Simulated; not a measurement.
# TaN: field gradients as cell or settings change, part 2 of 4

More tests of how the quadrupolar parameters of TaN respond to changes of cell, atoms or settings. The cell is a structure deposited in the COD. Its positions were relaxed in an earlier run. Planned: z stretched by -2 %, ions relaxed; z stretched by -1 %, ions relaxed; z stretched by +1 %, ions relaxed; z stretched by +2 %, ions relaxed.

DFT, PBE, plane-wave PAW, default files, scalar-relativistic. Earlier steps stand in the parts before.

### 3 Z stretched by -1 %, ions relaxed

input.yaml reads:

```yaml
crystal:
  lattice:
    - [3.0480019786, 0.0, 0.0]
    - [-1.5240009893, 2.6396471442, 0.0]
    - [0.0, 0.0, 4.86882]
  atoms:
    - { symbol: Ta, position: [0.0, 0.0, 0.0], spin: 2.0 }
    - { symbol: Ta, position: [0.0, 0.0, 0.5], spin: 2.0 }
    - { symbol: "N", position: [0.3333333333, 0.6666666667, 0.25] }
    - { symbol: "N", position: [0.6666666667, 0.3333333333, 0.75] }
magnetization:
  spin_polarized: true
kpoints:
  mp_grid: { grid: [18, 18, 10] }
scf:
  occupations: { method: fermi_dirac, width: 0.05 }
hamiltonian:
  xc: pbe
  pseudopotentials: { kind: paw }
output:
  forces: true
  stress: true
  populations: true
  efg:
    quadrupole_moments_barn: { Ta: 3.17, "N": 0.02044 }
    contact_densities: true
relax:
  f_tol: 0.02
  max_steps: 60
```

Started as:

```bash
dft run input.yaml --threads 1 --pin off --max-ram 3072MiB --backend cpu --events-out ev --progress --plain --runs-dir out
```

The log of the run:

```text
Warning: output.stress: scf.convergence.dr2_threshold = 1e-7 eV (the SCF's general default) is looser than the 4e-10 eV advised for a printed stress (1e-10 eV for each atom of the cell: 4). What an SCF threshold leaves in a stress goes as its square root, and in the free energy as the threshold itself, and one threshold admits the most on a small cell: of the crystals measured, under no hybrid functional and no lock of the moments, on runs that ended without the residual-converged pass, on stresses that held no estimate of that error, the worst erred by over 100 MPa in a component at 1e-7 eV an atom and by under 5 at 1e-10. Every solve of this run answers to scf.convergence.dr2_threshold, and the tensor of one is reported: a single SCF on the reported geometry and on this run's grids (its basis.xc_grid and basis.ecutrho_ratio typed), with scf.convergence.dr2_threshold at 4e-10 eV or tighter, prints it and tightens no other solve. Else set scf.convergence.dr2_threshold to 4e-10 eV or tighter. The threshold is an SCF's pass mark: one that does not reach it within its budget of iterations ends unconverged, or closes short of it on a stop that the run arms, and scf.convergence.dr2_threshold's page says what that costs each kind of run
Warning: RAYON_NUM_THREADS=1 ignored (pool sized by the plan → 1); use --threads N
Ta: output.efg is read without spin–orbit coupling, which moves field gradients at and beside such atoms by some per cent and up to a factor of two; PAW files take it under magnetization.noncollinear and magnetization.spin_orbit
Engine: dft, x86_64-unknown-linux-gnu
Pseudopotentials: kind: paw
Pseudopotential: Ta, paw, valence charge 13, recommended cutoff 420 eV (normal), Ta.paw
Pseudopotential: N, paw, valence charge 5, recommended cutoff 420 eV (normal), N.paw
Functional definition: PBE
  parameter kappa = 0.804
  parameter beta = 0.06672455060314922
  exchange = pbe_x(kappa = kappa, mu = beta*pi^2/3)
  correlation = pbe_c(beta = beta)
Crystal: 4 atoms, lattice volume = 39.173 Å³
Basis set: ecut = 420 eV, 761 PW (Γ), exchange–correlation on 48×48×72 points (8 copies of the dense FFT grid, shifted against one another)
Bands: 24, of which v1, the nominal top of the filled ones, is band 18 counted from 1 (17 counted from 0)
Symmetry: 24 space group operations
Space group: P63/mmc (ITA 194), of the structure as read, at distance tolerance 3.4e-5 Å
Magnetic group: BNS 194.263 (UNI 1493), of the structure as read, at distance tolerance 3.4e-5 Å
k-points: 222 of 3240
Non-local potential: Ta, projectors of the file, l = 0: 3, l = 1: 2, l = 2: 2, l = 3: 1
Non-local potential: N, projectors of the file, l = 0: 2, l = 1: 2, l = 2: 1
PAW form: soft (Blöchl's): semilocal exchange-correlation on the pseudo side does not see the compensation charge
PAW one-centre angular grid: Ta, 590 points (default); XC on 64 Gauss nodes
PAW one-centre angular grid: N, 110 points (default); XC on 64 Gauss nodes
Initial density: superposition of atomic densities (chi_scale 0.1, normalization cell, long waves kept (reshape's long-wave potential 0.00 eV rms))
Starting moments: Σ|m| = 4 μB on 2 of 4 sites
Initial wavefunctions: pseudopotential atomic-orbital guess
Functional: x = pbe(κ = 0.804, μ = 0.2195149727645171), c = pbe(β = 0.06672455060314922)
SCF iter   1: F=—  HF=-20631.225448 eV  |F-HF|=—  |Δ(HF+E_count)|=         —  Δρ=5.39e-2 (↑5.14e-2 ↓5.39e-2)  dr2=2.16e0  dr2_m=5.00e-1  M=1.618 μB ∫|m|=1.723 μB  β_m=0.30  ethr=3.10e-3  ⟨swp⟩=6.0  Hψ=49067  notcnv=0
Mixer restart at iter 1: flushing history
preconditioner: auto → Kerker (q_TF=auto, 2.690 Å⁻¹)  [metal: Δε(μ)=0.003 eV  Ē_g=11.843 eV  σ=0.050 eV  W_gap=0.01  n_scr=10 (ndim 8)  ℏωp=26.5 eV  f_vac=0.000  D(μ)=1.87/eV (n_scr^D=22)]
spin=Collinear: Kerker preconditioning applied to the charge; magnetization (m = ρ↑ − ρ↓) channel mixes plain (no charge-response kernel on spin).
SCF iter   2: F=—  HF=-20631.641520 eV  |F-HF|=—  |Δ(HF+E_count)|=   4.16e-1  Δρ=3.97e-2 (↑3.68e-2 ↓3.97e-2)  dr2=8.53e-1  dr2_m=3.15e-1  M=1.376 μB ∫|m|=1.474 μB  β_m=0.58  ethr=3.10e-3  ⟨swp⟩=2.0  Hψ=15998  notcnv=0  defer=309
SCF iter   3: F=—  HF=-20632.930892 eV  |F-HF|=—  |Δ(HF+E_count)|=    1.29e0  Δρ=1.65e-2 (↑1.36e-2 ↓1.65e-2)  dr2=1.05e-1  dr2_m=5.86e-2  M=0.712 μB ∫|m|=0.779 μB  β_m=0.79  ethr=2.37e-3  ⟨swp⟩=2.5  Hψ=17582  notcnv=0  defer=339
SCF iter   4: F=—  HF=-20633.191968 eV  |F-HF|=—  |Δ(HF+E_count)|=         —  Δρ=5.21e-3 (↑5.05e-3 ↓5.21e-3)  dr2=2.69e-3  dr2_m=8.25e-3  M=0.114 μB ∫|m|=0.144 μB  β_m=0.79  ethr=2.91e-4  ⟨swp⟩=2.4  Hψ=21276  notcnv=0  defer=287
Mixer restart at iter 4: flushing history
SCF iter   5: F=—  HF=-20633.205179 eV  |F-HF|=—  |Δ(HF+E_count)|=   1.32e-2  Δρ=2.36e-3 (↑2.17e-3 ↓2.36e-3)  dr2=3.30e-4  dr2_m=1.71e-3  M=0.057 μB ∫|m|=0.072 μB  β_m=0.90  ethr=7.48e-6  ⟨swp⟩=2.1  Hψ=19543  notcnv=0  defer=265
SCF iter   6: F=—  HF=-20633.207240 eV  |F-HF|=—  |Δ(HF+E_count)|=   2.06e-3  Δρ=3.33e-4 (↑3.33e-4 ↓2.63e-4)  dr2=1.81e-5  dr2_m=2.83e-5  M=0.008 μB ∫|m|=0.011 μB  β_m=0.94  ethr=9.17e-7  ⟨swp⟩=2.1  Hψ=19185  notcnv=0  defer=303
SCF iter   7: F=—  HF=-20633.207289 eV  |F-HF|=—  |Δ(HF+E_count)|=   4.87e-5  Δρ=1.03e-4 (↑6.80e-5 ↓1.03e-4)  dr2=8.61e-6  dr2_m=4.72e-7  M=0.001 μB ∫|m|=0.001 μB  β_m=0.94  ethr=5.02e-8  ⟨swp⟩=2.4  Hψ=20839  notcnv=0  defer=303
SCF iter   8: F=—  HF=-20633.207291 eV  |F-HF|=—  |Δ(HF+E_count)|=   2.72e-6  Δρ=2.16e-5 (↑2.16e-5 ↓1.07e-5)  dr2=3.40e-7  dr2_m=2.14e-8  M=0.000 μB ∫|m|=0.000 μB  β_m=0.97  ethr=2.39e-8  ⟨swp⟩=2.0  Hψ=14864  notcnv=0  defer=303
SCF iter   9: F=—  HF=-20633.207291 eV  |F-HF|=—  |Δ(HF+E_count)|=   2.18e-9  Δρ=3.83e-6 (↑3.83e-6 ↓2.97e-6)  dr2=1.82e-8  dr2_m=4.51e-10  M=-0.000 μB ∫|m|=0.000 μB  β_m=0.99  ethr=9.45e-10  ⟨swp⟩=2.0  Hψ=16237  notcnv=0  defer=303
SCF iter  10: F=—  HF=-20633.207291 eV  |F-HF|=—  |Δ(HF+E_count)|=   2.30e-9  Δρ=9.69e-7 (↑8.70e-7 ↓9.69e-7)  dr2=8.46e-10  dr2_m=1.29e-10  M=-0.000 μB ∫|m|=0.000 μB  β_m=0.99  ethr=5.05e-11  ⟨swp⟩=1.6  Hψ=13183  notcnv=0  defer=303
SCF iter  11: F=-20633.207291 eV  HF=-20633.207291 eV  |F-HF|=1.46e-11  |Δ(HF+E_count)|=  1.64e-10  Δρ=1.69e-7 (↑1.69e-7 ↓1.05e-7)  dr2=2.53e-11  dr2_m=1.67e-12  M=-0.000 μB ∫|m|=0.000 μB  ethr=2.35e-12  ⟨swp⟩=1.0  Hψ=27401  notcnv=0
WARN: the starting moments were not kept: the SCF closed with an absolute magnetisation of 1.4e-6 μB, where they sum to 4 μB in size (2 sites). That is at most 0.1 of that sum. Measured as dr2_m measures the in/out step, that magnetisation stands 3.2e-13 eV from none, at or under the dr2_threshold of 1.0e-7 eV: it is no larger than a step whose dr2_m would equal this threshold. The system may hold no moment; this SCF shows only that its start led to no more than that. To try another start: raise the starting moments (crystal.atoms[].spin, magnetization.per_species, magnetization.initial_magnetization, or on a non-collinear deck that types none of these the spinor_matrix: blocks that start its atoms; where the total moment is fixed, keep their sum and leave initial_magnetization as it is; typed ones take the place of any that the run laid by itself, positive ones on a crystal's lanthanoids without a Hubbard term where scf.initial_density.shell_occupations: [] is typed) or, if the notice of its spin-set hold's release reads "site moments contracting" or "site moments show no strong build", lengthen the hold (scf.mixing.spin_hold: { on: { confirm: 4 } }). Each may lead to a state that holds a moment. A second SCF, from the converged charge density, with the starting moments and any scf.initial_density.shell_occupations laid on it anew, would have followed, and was not run: the deck does not ask for one (magnetization.retry_lost_moments is false, the default). To let it run, set magnetization.retry_lost_moments: true and run the deck again, where that key's refused combinations let it; where memory then withholds it, that run's warning says so.
SCF 1 converged in 11 iterations: F = -20633.207291 eV  dr2 = 2.53e-11
relax step   1: F+E_penalty+E_count = -20633.20729123 eV  Δ(F+E_penalty+E_count) = +0.000e0 eV  max|allowed force component| = 5.089e-17 eV/Å  Δτ_max = 0.0000 Å  (11 SCF iters, accepted)
NSCF: frozen V_eff on 222 k-points
the search or the solves at the SCF's close seem to have found levels that the self-consistency loop had missed (the run counts 1). By its estimate they hold under 1e-12 electrons; where the run keeps them, the occupations were computed again with them
SCF converged after 11 iterations
Magnetization: -0.0000 μB (18.0000 up, 18.0000 down)
Absolute magnetization: 0.0000 μB (∫|ρ↑−ρ↓|, with the PAW one-centre terms)
Spin contamination: 0.0000 ħ² per cell (⟨S²⟩ above its minimum at these occupations)
Per-site moments (μB) at R_I (Å): [(-1.0572868833612308e-7, 0.8826304856940947), (-1.0572868835582684e-7, 0.8826304856940947), (2.534252458246253e-7, 0.8826304856940947), (2.5342524583097656e-7, 0.8826304856940947)]
Free energy (F): -20633.207291 eV
Harris-Foulkes:  -20633.207291 eV  (|F-HF|=1.46e-11)
Internal energy: -20633.189498 eV  (E = F + TS)
E sigma→0 (E₀):  -20633.198395 eV
Entropy (-TS):   -0.017793 eV (-4.448 meV/atom)
Fermi energy:    23.210216 eV
--- Per-component energies (eV) ---
  E_band       = -24.994485
  E_kinetic    = 1024.006432
  E_local      = -1141.141847  (includes V_loc(G=0)·N_el)
  E_nonlocal   = 125.860928
  E_hartree    = 404.547448
  E_xc         = -565.954775
  E_vxc        = -572.774134  (∫ρ·V_xc dr)
  E_paw        = -17052.612558  (= ΣΔE_a)
  E_vpaw       = -270.041323  (= ΣTr[D̂ρ^β])
  E_aug_tail   = 0.000611  (compensation charges beyond the density's cutoff)
  E_ewald      = -3427.895737
  E_smearing   = -0.017793  (= −TS)
  E_closure    = 0.000000  (closes the sum)
  Σ components = -20633.207291   (vs F -20633.207291, Δ=0.00e0)
--- Forces (eV/Å), atoms counted from 1 ---
  atom   1  Ta    -0.00000000    -0.00000000     0.00000000
  atom   2  Ta    -0.00000000    -0.00000000     0.00000000
  atom   3  N      0.00000000    -0.00000000     0.00000000
  atom   4  N      0.00000000     0.00000000     0.00000000
  max |Σ_I F_I| component: 1.85e-17 eV/Å
--- Stress (GPa, compression-positive) ---
       36.066419      -0.000000       0.000000
       -0.000000      36.066419       0.000000
        0.000000       0.000000     126.760327
  P = ⅓ Tr σ = 66.2977 GPa (662.977 kbar)
--- PAW observables at the nuclei: V_zz in 10²¹ V/m², potentials from the cell's mean, atoms counted from 1 ---
  atom   1  Ta V_zz =   -18.968977   η = 0.0000   by run symmetry: allowed   C_q = -1453.9770 MHz
            electrostatic potential = -14504.936220 V   contact ρ = 8154456.810887 e/Å³   contact ρ_s (e/Å³): all electrons +0.000004, valence +0.000004
  atom   2  Ta V_zz =   -18.968977   η = 0.0000   by run symmetry: allowed   C_q = -1453.9770 MHz
            electrostatic potential = -14504.936220 V   contact ρ = 8154456.810887 e/Å³   contact ρ_s (e/Å³): all electrons +0.000004, valence +0.000004
  atom   3  N  V_zz =    +0.557896   η = 0.0000   by run symmetry: allowed   C_q = +0.2757 MHz
            electrostatic potential = -532.544689 V   contact ρ = 1413.806250 e/Å³   contact ρ_s (e/Å³): all electrons +0.000003, valence +0.000003
  atom   4  N  V_zz =    +0.557896   η = 0.0000   by run symmetry: allowed   C_q = +0.2757 MHz
            electrostatic potential = -532.544689 V   contact ρ = 1413.806250 e/Å³   contact ρ_s (e/Å³): all electrons +0.000003, valence +0.000003
--- Band table (eV; the first three rows and the last of 444) ---
  k-point 0 ↑: bands = ["-45.6604", "-45.3209", "-14.0737", "-12.1042", "-12.1042", "-11.6939", "-11.6939", "-10.7965", "4.1537", "7.5982", "13.0364", "15.1629", "15.1629", "17.8495", "19.5154", "19.5154", "19.5888", "21.2316", "21.2316", "22.6036", "22.6036", "26.0993", "27.5001", "28.4235"]
  k-point 1 ↑: bands = ["-45.6523", "-45.3294", "-14.0060", "-12.0946", "-12.0946", "-11.7045", "-11.7045", "-10.8943", "4.2284", "7.4731", "13.2007", "15.2292", "15.2292", "17.8843", "19.2574", "19.2574", "19.5897", "21.3202", "21.3202", "22.8668", "22.8668", "26.2772", "27.4641", "28.1587"]
  k-point 2 ↑: bands = ["-45.6286", "-45.3539", "-13.8070", "-12.0667", "-12.0667", "-11.7349", "-11.7349", "-11.1710", "4.4431", "7.1399", "13.6496", "15.4255", "15.4255", "17.7828", "18.6727", "18.6727", "19.8366", "21.5827", "21.5827", "23.4200", "23.4200", "26.7536", "27.2097", "27.5733"]
  k-point 221 ↓: bands = ["-45.4339", "-45.4339", "-12.5028", "-12.5028", "-12.4583", "-12.4583", "-12.3795", "-12.3795", "6.4939", "6.4939", "14.7723", "14.7723", "16.2954", "16.2954", "17.0721", "17.0721", "22.7914", "22.7914", "24.5103", "24.5103", "25.7419", "25.7419", "28.2889", "28.2889"]
--- Relaxed structure (1 steps of the walk, 1 accepted, 0 SCFs on fresh bases) ---
  F+E_penalty+E_count = -20633.20729123 eV   max|allowed force component| = 5.089e-17 eV/Å
  atoms:
    - { symbol: Ta, position: [0.0, 0.0, 0.0] }
    - { symbol: Ta, position: [0.0, 0.0, 0.4999999999999999] }
    - { symbol: N, position: [0.33333333333333326, 0.6666666666666665, 0.24999999999999994] }
    - { symbol: N, position: [0.6666666666666665, 0.33333333333333326, 0.7499999999999999] }
--- Löwdin populations: 4 sites ---
  site symbol       q [e]    m [muB]
     0     Ta     12.2626    -0.0000
     1     Ta     12.2626    -0.0000
     2      N      5.6681     0.0000
     3      N      5.6681     0.0000
  spilling = 0.003854 (of n_electrons = 36.000000)
```

Wall time 22 s (1 thread of AMD EPYC 9R14 (Zen 4), shared host); peak memory 0.7 GiB.

No atom moved: the forces were under the tolerance from the start.

The run ends with no gap over 0.1 eV on the mesh, largest force 0.000 eV/Å, pressure 66.3 GPa.

Against step 2 (V_zz in 10²¹ V/m²):

| site | atoms | V_zz, step 2 | V_zz, step 3 | η, step 2 | η, step 3 |
| --- | --- | --- | --- | --- | --- |
| Ta | 1, 2 | -18.05 | -18.97 | 0.00 | 0.00 |
| N | 3, 4 | 0.59 | 0.56 | 0.00 | 0.00 |


(Part 2 of 4 ends here.)
